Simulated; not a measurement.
# C11H8O2: one molecule under many settings, part 2 of 2

Gaussian basis; the settings change from run to run. Earlier steps stand in the parts before.

### Step 8. HSE06/def2-mTZVPP

Options: charge +1, multiplicity 2, atoms shaken by 0.03 Å, a grid of angular degree 47, D3(BJ) dispersion, high accuracy.

Contents of in.yaml:

```yaml
crystal:
  periodic: [false, false, false]
  atoms:
    - {symbol: O, position_ang: [-0.775970, -1.815302, -3.151029]}
    - {symbol: C, position_ang: [-0.132313, -1.570549, -2.099709]}
    - {symbol: O, position_ang: [1.041635, -2.275270, -1.836017]}
    - {symbol: C, position_ang: [-0.513130, -0.607088, -1.025112]}
    - {symbol: C, position_ang: [-1.913059, -0.415718, -1.097010]}
    - {symbol: C, position_ang: [-2.563313, 0.474829, -0.132233]}
    - {symbol: C, position_ang: [-1.809834, 1.031542, 0.869463]}
    - {symbol: C, position_ang: [-0.424259, 0.807855, 0.890950]}
    - {symbol: C, position_ang: [0.428462, 1.344602, 1.952746]}
    - {symbol: C, position_ang: [1.718355, 1.234494, 1.959385]}
    - {symbol: C, position_ang: [2.420940, 0.398351, 1.016957]}
    - {symbol: C, position_ang: [1.655428, -0.261388, 0.050266]}
    - {symbol: C, position_ang: [0.243680, -0.106153, -0.013178]}
    - {symbol: H, position_ang: [1.197814, -2.797465, -2.665816]}
    - {symbol: H, position_ang: [-2.547490, -0.850773, -1.862275]}
    - {symbol: H, position_ang: [-3.629427, 0.657413, -0.226250]}
    - {symbol: H, position_ang: [-2.221152, 1.726438, 1.603231]}
    - {symbol: H, position_ang: [-0.131131, 2.083226, 2.615034]}
    - {symbol: H, position_ang: [2.293981, 1.711980, 2.766234]}
    - {symbol: H, position_ang: [3.467118, 0.243151, 1.054704]}
    - {symbol: H, position_ang: [2.119840, -0.826275, -0.638480]}
basis:
  gaussian: {orbitals: def2-mTZVPP, final_grid: {core_spheres: 20, valence_spheres: 16, degree: 47}}
total_charge: 1
magnetization: {spin_polarized: true, initial_magnetization: 1}
hamiltonian: {xc: {name: HSE06}, dispersion: d3bj}
accuracy: high
```

Run with:

```console
$ dft run in.yaml --threads 5 --pin off --events-out ev --progress --plain --max-ram 66560MiB --backend cuda --devices 0, --max-vram 37GiB
```

Standard output, shortened:

```text
Functional definition: HSE06
  name "HSE06"
  cite "Heyd, Scuseria & Ernzerhof, J. Chem. Phys. 118, 8207 (2003) doi:10.1063/1.1564060"
  cite "Krukau, Vydrov, Izmaylov & Scuseria, J. Chem. Phys. 125, 224106 (2006) doi:10.1063/1.2404663"
  cite "Heyd & Scuseria, J. Chem. Phys. 120, 7274 (2004) doi:10.1063/1.1668634"
  cite "Ernzerhof & Perdew, J. Chem. Phys. 109, 3313 (1998) doi:10.1063/1.476928"
  cite "Perdew, Burke & Ernzerhof, Phys. Rev. Lett. 77, 3865 (1996) doi:10.1103/PhysRevLett.77.3865"
  parent pbe
[...]
  # The whole range is PBE's own exchange, as in plane waves. The composition of these papers is wPBEh.
[...]
6490 factors; integrals over basis functions are off by at most 1.8e-7 eV
170 factors; integrals over basis functions are off by at most 1.8e-9 eV
[...]
mean field -15608.87748309 eV, -573.6156674265 hartree, gradient 7.0e-8 eV, S^2 0.765948; 4 other end points of the search recorded, 0 dependent functions left out
reference -15608.87748741 eV, -573.6156675851 hartree; 45, 44 occupied and 252, 253 virtual orbitals, 6490 factors
Total energy: -15609.36939795 eV, -573.6337449641 hartree
```

It took 28 s on 1 × H100 (card shared with other runs) with 5 threads of AMD EPYC 7R13, shared host; peak host memory 1.6 GiB.

⟨S²⟩ 0.766.

### Step 9. revPBE0/ANO-RCC-VTZP

Options: atoms shaken by 0.15 Å, D3(BJ) dispersion.

Contents of in.yaml:

```yaml
crystal:
  periodic: [false, false, false]
  atoms:
    - {symbol: O, position_ang: [-0.717126, -2.178448, -3.016308]}
    - {symbol: C, position_ang: [-0.279670, -1.784997, -2.067346]}
    - {symbol: O, position_ang: [1.092017, -2.174244, -1.875740]}
    - {symbol: C, position_ang: [-0.685267, -0.560887, -1.387975]}
    - {symbol: C, position_ang: [-2.117345, -0.309555, -1.108872]}
    - {symbol: C, position_ang: [-2.734785, 0.662432, 0.034323]}
    - {symbol: C, position_ang: [-1.996852, 1.087868, 0.985152]}
    - {symbol: C, position_ang: [-0.363792, 0.770142, 0.637842]}
    - {symbol: C, position_ang: [0.342054, 1.379624, 1.966959]}
    - {symbol: C, position_ang: [1.713781, 1.164785, 2.174069]}
    - {symbol: C, position_ang: [2.608316, 0.246601, 1.164645]}
    - {symbol: C, position_ang: [1.546547, 0.024393, 0.082652]}
    - {symbol: C, position_ang: [0.037250, -0.128276, -0.057341]}
    - {symbol: H, position_ang: [0.943245, -2.742114, -2.773435]}
    - {symbol: H, position_ang: [-2.573445, -0.884127, -1.763607]}
    - {symbol: H, position_ang: [-3.363100, 0.728082, 0.045732]}
    - {symbol: H, position_ang: [-2.065714, 1.566343, 1.514102]}
    - {symbol: H, position_ang: [-0.305754, 2.196774, 2.576024]}
    - {symbol: H, position_ang: [2.177755, 1.681216, 2.667564]}
    - {symbol: H, position_ang: [3.458286, 0.379805, 0.820127]}
    - {symbol: H, position_ang: [2.011340, -0.928232, -0.675065]}
basis:
  gaussian: {orbitals: ANO-RCC-VTZP}
hamiltonian: {xc: {name: revPBE0}, dispersion: d3bj}
output: {forces: true}
```

Same command.

Standard output, shortened:

```text
Functional definition: revPBE0
  name "revPBE0"
  cite "Zhang & Yang, Phys. Rev. Lett. 80, 890 (1998) doi:10.1103/PhysRevLett.80.890"
  cite "Adamo & Barone, J. Chem. Phys. 110, 6158 (1999) doi:10.1063/1.478522"
  cite "Perdew, Burke & Ernzerhof, Phys. Rev. Lett. 77, 3865 (1996) doi:10.1103/PhysRevLett.77.3865"
[...]
3293 factors; their error is unknown
[...]
mean field -15609.97953698 eV, -573.6561671600 hartree, gradient 7.8e-5 eV, S^2 0.000000; 0 other end points of the search recorded, 0 dependent functions left out
[...]
reference -15609.97961554 eV, -573.6561700470 hartree; 45, 45 occupied and 457, 457 virtual orbitals, 3293 factors
Total energy: -15611.47209610 eV, -573.7110176960 hartree
Relativity: scalar
Atom 0 at    -0.717126    -2.178448    -3.016308 Å, force    -5.899237    -4.105449    -8.022116 eV/Å
[...]
Atom 11 at     1.546547     0.024393     0.082652 Å, force     5.165064    -7.513592    -1.070727 eV/Å
Atom 12 at     0.037250    -0.128276    -0.057341 Å, force     7.712049    -5.136005    -8.793794 eV/Å
Atom 13 at     0.943245    -2.742114    -2.773435 Å, force     1.872485     1.170001     2.910080 eV/Å
Atom 14 at    -2.573445    -0.884127    -1.763607 Å, force    -3.778943    -2.122559    -2.836137 eV/Å
Atom 15 at    -3.363100     0.728082     0.045732 Å, force   -71.538372     7.172863     0.280727 eV/Å
Atom 16 at    -2.065714     1.566343     1.514102 Å, force    -4.910817    27.554446    31.283968 eV/Å
Atom 17 at    -0.305754     2.196774     2.576024 Å, force     1.882716    -2.233998    -1.438069 eV/Å
Atom 18 at     2.177755     1.681216     2.667564 Å, force     8.611999     9.582883    10.579597 eV/Å
Atom 19 at     3.458286     0.379805     0.820127 Å, force     8.449386     0.952956    -2.354286 eV/Å
Atom 20 at     2.011340    -0.928232    -0.675065 Å, force    -0.843392     3.533166     1.571583 eV/Å
Dipole moment:    -0.382377     0.306332     0.218553 e Å
```

It took 22 s on 1 × H100 (card shared with other runs) with 5 threads of AMD EPYC 7R13, shared host; peak host memory 2.1 GiB.

Largest force 71.898 eV/Å, dipole 2.58 D.

### Step 10. BLYP/def2-mTZVPP

This run has a point charge of 0.50 e beside it.

Contents of in.yaml:

```yaml
crystal:
  periodic: [false, false, false]
  atoms:
    - {symbol: O, position_ang: [-0.758425, -1.800014, -3.127376]}
    - {symbol: C, position_ang: [-0.136909, -1.590316, -2.116794]}
    - {symbol: O, position_ang: [1.015327, -2.237873, -1.866396]}
    - {symbol: C, position_ang: [-0.586522, -0.660024, -1.048163]}
    - {symbol: C, position_ang: [-1.934475, -0.383285, -1.081704]}
    - {symbol: C, position_ang: [-2.539338, 0.445796, -0.130585]}
    - {symbol: C, position_ang: [-1.776716, 1.011036, 0.851302]}
    - {symbol: C, position_ang: [-0.387035, 0.780705, 0.913715]}
    - {symbol: C, position_ang: [0.387774, 1.398701, 1.919339]}
    - {symbol: C, position_ang: [1.737812, 1.208089, 1.983142]}
    - {symbol: C, position_ang: [2.365264, 0.388485, 1.030366]}
    - {symbol: C, position_ang: [1.643750, -0.231945, 0.046879]}
    - {symbol: C, position_ang: [0.241582, -0.068581, -0.045546]}
    - {symbol: H, position_ang: [1.160158, -2.811409, -2.632296]}
    - {symbol: H, position_ang: [-2.524476, -0.836246, -1.868488]}
    - {symbol: H, position_ang: [-3.605586, 0.631099, -0.178471]}
    - {symbol: H, position_ang: [-2.227343, 1.654985, 1.599309]}
    - {symbol: H, position_ang: [-0.115802, 2.035564, 2.638776]}
    - {symbol: H, position_ang: [2.324694, 1.688534, 2.757201]}
    - {symbol: H, position_ang: [3.438910, 0.244343, 1.072401]}
    - {symbol: H, position_ang: [2.152857, -0.856843, -0.669510]}
basis:
  gaussian: {orbitals: def2-mTZVPP, point_charges: [{charge: 0.50, position_ang: [7.616, -0.997, -0.876]}]}
hamiltonian: {xc: {name: BLYP}}
output: {forces: true}
```

Same command.

Standard output, shortened:

```text
Functional definition: BLYP
  name "BLYP"
  cite "Becke, Phys. Rev. A 38, 3098 (1988) doi:10.1103/PhysRevA.38.3098"
  cite "Lee, Yang & Parr, Phys. Rev. B 37, 785 (1988) doi:10.1103/PhysRevB.37.785"
[...]
2790 factors; their error is unknown
[...]
mean field -15631.79443637 eV, -574.4578499258 hartree, gradient 4.8e-5 eV, S^2 0.000000; 0 other end points of the search recorded, 0 dependent functions left out
[...]
reference -15631.79489502 eV, -574.4578667808 hartree; 45, 45 occupied and 252, 252 virtual orbitals, 2790 factors
Total energy: -15631.79489502 eV, -574.4578667808 hartree
Atom 0 at    -0.758425    -1.800014    -3.127376 Å, force    -0.811552    -0.290831    -1.393818 eV/Å
Atom 1 at    -0.136909    -1.590316    -2.116794 Å, force    -0.212420     0.597694     0.657348 eV/Å
Atom 2 at     1.015327    -2.237873    -1.866396 Å, force     1.123240    -0.335050     0.715280 eV/Å
[...]
Atom 11 at     1.643750    -0.231945     0.046879 Å, force     0.156627    -0.234715    -0.321036 eV/Å
Atom 12 at     0.241582    -0.068581    -0.045546 Å, force     0.102939    -0.163925    -0.145232 eV/Å
Atom 13 at     1.160158    -2.811409    -2.632296 Å, force     0.116899    -0.433136    -0.511664 eV/Å
Atom 14 at    -2.524476    -0.836246    -1.868488 Å, force    -0.152098    -0.065918    -0.128635 eV/Å
Atom 15 at    -3.605586     0.631099    -0.178471 Å, force    -0.224448     0.036070    -0.012840 eV/Å
Atom 16 at    -2.227343     1.654985     1.599309 Å, force    -0.104365     0.128243     0.145719 eV/Å
Atom 17 at    -0.115802     2.035564     2.638776 Å, force    -0.084622     0.130391     0.153693 eV/Å
Atom 18 at     2.324694     1.688534     2.757201 Å, force     0.121962     0.102508     0.168140 eV/Å
Atom 19 at     3.438910     0.244343     1.072401 Å, force     0.244464    -0.021102     0.038799 eV/Å
Atom 20 at     2.152857    -0.856843    -0.669510 Å, force     0.087797    -0.116978    -0.132193 eV/Å
Dipole moment:    -0.032503     0.161090     0.381197 e Å
```

It took 7.5 s on 1 × H100 (card shared with other runs) with 5 threads of AMD EPYC 7R13, shared host.

Largest force 1.639 eV/Å, dipole 1.99 D.

### Step 11. The runs in one table

```
               level  charge  multiplicity               geometry  functions  energy (eV)   time
       PBE/6-31++G**       0             1                relaxed        295   -15614.033   12 s
     wPBEh/6-31++G**       0             1                 shaken        295   -15584.234   35 s
 rPW86-PBE/def2-TZVP      -1             2                relaxed        451   -15673.006   24 s
     RPBE/cc-pVTZ-DK       1             2                relaxed        502   -15640.865   29 s
        B2PLYP/6-31G       0             1                relaxed        133   -15606.075  8.5 s
    wB97X/def2-TZVPP       0             1                 shaken        515   -15632.753    7 s
   HSE06/def2-mTZVPP       1             2                 shaken        297   -15609.369   28 s
revPBE0/ANO-RCC-VTZP       0             1                 shaken        502   -15611.472   22 s
    BLYP/def2-mTZVPP       0             1  relaxed, point charge        297   -15631.795  7.5 s
```

### Step 12. Results

What follows sums up all 2 parts.

```
                                         quantity                  value
                                             runs                      9
                                         quickest  wB97X/def2-TZVPP, 7 s
                                          slowest  wPBEh/6-31++G**, 35 s
spread of total energies, same state and geometry                 8.0 eV
```

In words: wPBEh/6-31++G** took 5 times as long as wB97X/def2-TZVPP. The jobs differ in tasks and options as well as level. The totals spread over 8 eV; they can't be compared across methods or bases. At the PBE0-D4/def2-TZVP geometry and in the same state, the sound runs without point charges leave forces up to 2.15 eV/Å (PBE/6-31++G**), against 71.9 eV/Å where the atoms were moved.
